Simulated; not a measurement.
# CuO2: magnetic states

The task, for CuO2: test the held total moment.

Method: DFT PBEsol, scalar-relativistic, plane waves, PAW.

1 further run of the same task is left out (set aside as unsound or not needed). Runs told in other sessions of the task aren't counted.

### 1 The structure to begin with

The structure is orthorhombic, space group Cmcm (No. 63). The conventional cell has a = 2.825 Å, b = 10.421 Å, c = 4.343 Å, α = 90.00°, β = 90.00°, γ = 90.00°. Around Cu (site symmetry m2m) lie 6 O at 1.86 to 2.22 Å. O (site symmetry m2m) has 2 Cu at 1.86 Å in its first shell of neighbours. O (site symmetry m2m) is surrounded by 4 Cu at 1.90 to 2.22 Å.

As a file:

```cif
data_structure
_symmetry_space_group_name_H-M 'P 1'
_symmetry_Int_Tables_number 1
_cell_length_a 5.3988
_cell_length_b 5.3988
_cell_length_c 4.3434
_cell_angle_alpha 90.000
_cell_angle_beta 90.000
_cell_angle_gamma 149.664
_cell_volume 63.94
loop_
_atom_site_label
_atom_site_type_symbol
_atom_site_fract_x
_atom_site_fract_y
_atom_site_fract_z
_atom_site_occupancy
Cu1 Cu 0.83275 0.16725 0.25000 1
Cu2 Cu 0.16725 0.83275 0.75000 1
O1 O 0.44851 0.55149 0.25000 1
O2 O 0.55149 0.44851 0.75000 1
O3 O 0.21103 0.78897 0.25000 1
O4 O 0.78897 0.21103 0.75000 1
```

Source of the structure: the Materials Project (structure only). It is taken as it stands there.

### 2 The base input

The input, input.yaml:

```yaml
crystal:
  lattice:
    - [1.412615, -5.210747, 0.0]
    - [1.412615, 5.210747, 0.0]
    - [0.0, 0.0, 4.343424]
  atoms:
    - { symbol: Cu, position: [0.832747, 0.167253, 0.25] }
    - { symbol: Cu, position: [0.167253, 0.832747, 0.75] }
    - { symbol: O, position: [0.448514, 0.551486, 0.25], spin: 0.35 }
    - { symbol: O, position: [0.551486, 0.448514, 0.75], spin: 0.35 }
    - { symbol: O, position: [0.21103, 0.78897, 0.25] }
    - { symbol: O, position: [0.78897, 0.21103, 0.75] }
basis:
  ecutwfc: 420
kpoints:
  mp_grid: { grid: [14, 14, 8] }
hamiltonian:
  xc: pbesol
scf:
  occupations: { method: gaussian, width: 0.1 }
output:
  forces: true
  stress: true
  eigenvalues: true
  populations: true
magnetization:
  spin_polarized: true
```

It was run beforehand and gave: -2568.5107 eV/atom at zero smearing, pressure -8.26 GPa, largest force 0.536 eV/Å, no gap on the mesh, site moments O +0.35 (×2) μB, in 21 SCF cycles and 2.3 min.

### 3 Held total moment: 0 μB

The input, input.yaml:

```yaml
crystal:
  lattice:
    - [1.412615, -5.210747, 0.0]
    - [1.412615, 5.210747, 0.0]
    - [0.0, 0.0, 4.343424]
  atoms:
    - { symbol: Cu, position: [0.832747, 0.167253, 0.25] }
    - { symbol: Cu, position: [0.167253, 0.832747, 0.75] }
    - { symbol: O, position: [0.448514, 0.551486, 0.25] }
    - { symbol: O, position: [0.551486, 0.448514, 0.75] }
    - { symbol: O, position: [0.21103, 0.78897, 0.25] }
    - { symbol: O, position: [0.78897, 0.21103, 0.75] }
basis:
  ecutwfc: 420
kpoints:
  mp_grid: { grid: [14, 14, 8] }
hamiltonian:
  xc: pbesol
scf:
  occupations: { method: gaussian, width: 0.1 }
  lower_state_search: "off"
output:
  forces: true
  stress: true
  eigenvalues: true
magnetization:
  spin_polarized: true
  initial_magnetization: 0.0
  spin_locking: { lock_magnetization: hard }
```

Launch:

```bash
> dft run input.yaml --threads 1 --pin off --max-ram 2560MiB --backend cpu --events-out ev --progress --plain --runs-dir out
```

Standard output, cut to the lines that bear on the results:

```text
Warning: output.stress: scf.convergence.dr2_threshold = 1e-7 eV (the SCF's general default) is looser than the 6e-10 eV advised for a printed stress (1e-10 eV for each atom of the cell: 6). What an SCF threshold leaves in a stress goes as its square root, and in the free energy as the [...]
Warning: RAYON_NUM_THREADS=1 ignored (pool sized by the plan → 1); use --threads N
[...]
Pseudopotentials: kind: paw
Pseudopotential: Cu, paw, valence charge 19, recommended cutoff 420 eV (normal), Cu.paw
Pseudopotential: O, paw, valence charge 6, recommended cutoff 420 eV (normal), O.paw
Functional definition: PBEsol
[...]
Crystal: 6 atoms, lattice volume = 63.942 Å³
Basis set: ecut = 420 eV, 1259 PW (Γ), exchange–correlation on 80×80×60 points (8 copies of the dense FFT grid, shifted against one another)
[...]
Free energy (F): -15411.053461 eV
[...]
E sigma→0 (E₀):  -15411.041157 eV
Entropy (-TS):   -0.024608 eV (-4.101 meV/atom)
Fermi energy:    7.343235 (↑ 7.343235, ↓ 7.343235) eV
[...]
--- Forces (eV/Å), atoms counted from 1 ---
  atom   1  Cu     0.00000000    -0.00799957     0.00000000
  atom   2  Cu     0.00000000     0.00799957    -0.00000000
  atom   3  O      0.00000000     0.37139018     0.00000000
  atom   4  O      0.00000000    -0.37139018    -0.00000000
  atom   5  O      0.00000000    -0.53763806    -0.00000000
  atom   6  O      0.00000000     0.53763806     0.00000000
[...]
--- Stress (GPa, compression-positive) ---
      -10.883458      -0.000000      -0.000000
       -0.000000      -8.603301      -0.000000
       -0.000000      -0.000000      -6.692685
  P = ⅓ Tr σ = -8.7265 GPa (-87.265 kbar)
--- Band table (eV; the first three rows and the last of 570) ---
[...]
```

Run time: 48 s. Hardware: 1 thread of Intel Xeon at 2.70GHz, shared host; peak memory 1 GiB.

This run gives -2568.5069 eV/atom at zero smearing, pressure -8.73 GPa, largest force 0.538 eV/Å and no gap on the mesh. The log warns that no starting moments were given.

### 4 Held total moment: 0.5 μB

Edit input.yaml of step 3 so:

```diff
@@ -27,3 +27,3 @@
   spin_polarized: true
-  initial_magnetization: 0.0
+  initial_magnetization: 0.5
   spin_locking: { lock_magnetization: hard }
```

Launch:

```bash
> dft run input.yaml --threads 1 --pin off --max-ram 2560MiB --backend cpu --events-out ev --progress --plain --runs-dir out
```

Standard output, cut to the lines that bear on the results:

```text
Warning: output.stress: scf.convergence.dr2_threshold = 1e-7 eV (the SCF's general default) is looser than the 6e-10 eV advised for a printed stress (1e-10 eV for each atom of the cell: 6). What an SCF threshold leaves in a stress goes as its square root, and in the free energy as the [...]
Warning: RAYON_NUM_THREADS=1 ignored (pool sized by the plan → 1); use --threads N
[...]
[... 3 set-up lines as earlier in the session ...]
[...]
--- Forces (eV/Å), atoms counted from 1 ---
  atom   1  Cu     0.00000000     0.04619841     0.00000000
  atom   2  Cu     0.00000000    -0.04619841    -0.00000000
  atom   3  O      0.00000000     0.46110972     0.00000000
  atom   4  O      0.00000000    -0.46110972    -0.00000000
  atom   5  O      0.00000000    -0.54451349    -0.00000000
  atom   6  O      0.00000000     0.54451349     0.00000000
[...]
--- Stress (GPa, compression-positive) ---
      -10.608928      -0.000000      -0.000000
       -0.000000      -8.167249      -0.000000
       -0.000000      -0.000000      -6.307353
  P = ⅓ Tr σ = -8.3612 GPa (-83.612 kbar)
--- Band table (eV; the first three rows and the last of 570) ---
[...]
```

Wall time 2 min (1 thread of Intel Xeon at 2.70GHz, shared host); peak memory 1.1 GiB.

Result: -2568.5096 eV/atom at zero smearing, pressure -8.36 GPa, largest force 0.545 eV/Å and no gap on the mesh. Site moments in spheres: O +0.30 (×2), O -0.07 (×2) μB; cell moment 0.50 μB.

### 5 Held total moment: 1 μB

Edit input.yaml of step 4 so:

```diff
@@ -27,3 +27,3 @@
   spin_polarized: true
-  initial_magnetization: 0.5
+  initial_magnetization: 1.0
   spin_locking: { lock_magnetization: hard }
```

Launch:

```bash
> dft run input.yaml --threads 1 --pin off --max-ram 2560MiB --backend cpu --events-out ev --progress --plain --runs-dir out
```

Standard output, cut to the lines that bear on the results:

```text
[...]
SCF converged after 18 iterations
Stability checked in part: among states of this total moment the steps that led to this state did not find it unstable. No probe was made; neither looks for a lower state of another moment (fixed_total_moment; see scf.lower_state_search)
Magnetization: 1.0000 μB (31.5000 up, 30.5000 down)
Absolute magnetization: 1.0757 μB (∫|ρ↑−ρ↓|, with the PAW one-centre terms)
[...]
  atom   3  O      0.00000000     0.51167428     0.00000000
  atom   4  O      0.00000000    -0.51167428    -0.00000000
  atom   5  O      0.00000000    -0.54046945    -0.00000000
  atom   6  O      0.00000000     0.54046945     0.00000000
[...]
--- Stress (GPa, compression-positive) ---
      -10.504118       0.000000      -0.000000
        0.000000      -8.024690      -0.000000
       -0.000000      -0.000000      -6.129816
  P = ⅓ Tr σ = -8.2195 GPa (-82.195 kbar)
--- Band table (eV; the first three rows and the last of 570) ---
[...]
```

It took 1.7 min on 1 thread of Intel Xeon at 2.70GHz, shared host; peak memory 1.1 GiB.

Result: -2568.5105 eV/atom at zero smearing, pressure -8.22 GPa, largest force 0.540 eV/Å and no gap on the mesh. Site moments in spheres: Cu +0.07 (×2), O +0.35 (×2) μB; cell moment 1.00 μB.

### 6 Held total moment: 1.5 μB

Edit input.yaml of step 5 so:

```diff
@@ -27,3 +27,3 @@
   spin_polarized: true
-  initial_magnetization: 1.0
+  initial_magnetization: 1.5
   spin_locking: { lock_magnetization: hard }
```

Launch:

```bash
> dft run input.yaml --threads 1 --pin off --max-ram 2560MiB --backend cpu --events-out ev --progress --plain --runs-dir out
```

Standard output, cut to the lines that bear on the results:

```text
[...]
SCF converged after 16 iterations
Stability checked in part: among states of this total moment the steps that led to this state did not find it unstable. No probe was made; neither looks for a lower state of another moment (fixed_total_moment; see scf.lower_state_search)
Magnetization: 1.5000 μB (31.7500 up, 30.2500 down)
Absolute magnetization: 1.5640 μB (∫|ρ↑−ρ↓|, with the PAW one-centre terms)
[...]
  atom   3  O      0.00000000     0.52117594     0.00000000
  atom   4  O      0.00000000    -0.52117594    -0.00000000
  atom   5  O      0.00000000    -0.57339353    -0.00000000
  atom   6  O      0.00000000     0.57339353     0.00000000
[...]
--- Stress (GPa, compression-positive) ---
      -10.303863       0.000000      -0.000000
        0.000000      -8.029182      -0.000000
       -0.000000      -0.000000      -5.358365
  P = ⅓ Tr σ = -7.8971 GPa (-78.971 kbar)
--- Band table (eV; the first three rows and the last of 570) ---
[...]
```

Wall time 97 s (1 thread of Intel Xeon at 2.70GHz, shared host); peak memory 1.1 GiB.

Read-out: -2568.5080 eV/atom at zero smearing, pressure -7.90 GPa, largest force 0.573 eV/Å and no gap on the mesh. Site moments in spheres: Cu +0.16 (×2), O +0.38 (×2), O +0.16 (×2) μB; cell moment 1.50 μB.

(Part 1 of 4 ends here.)
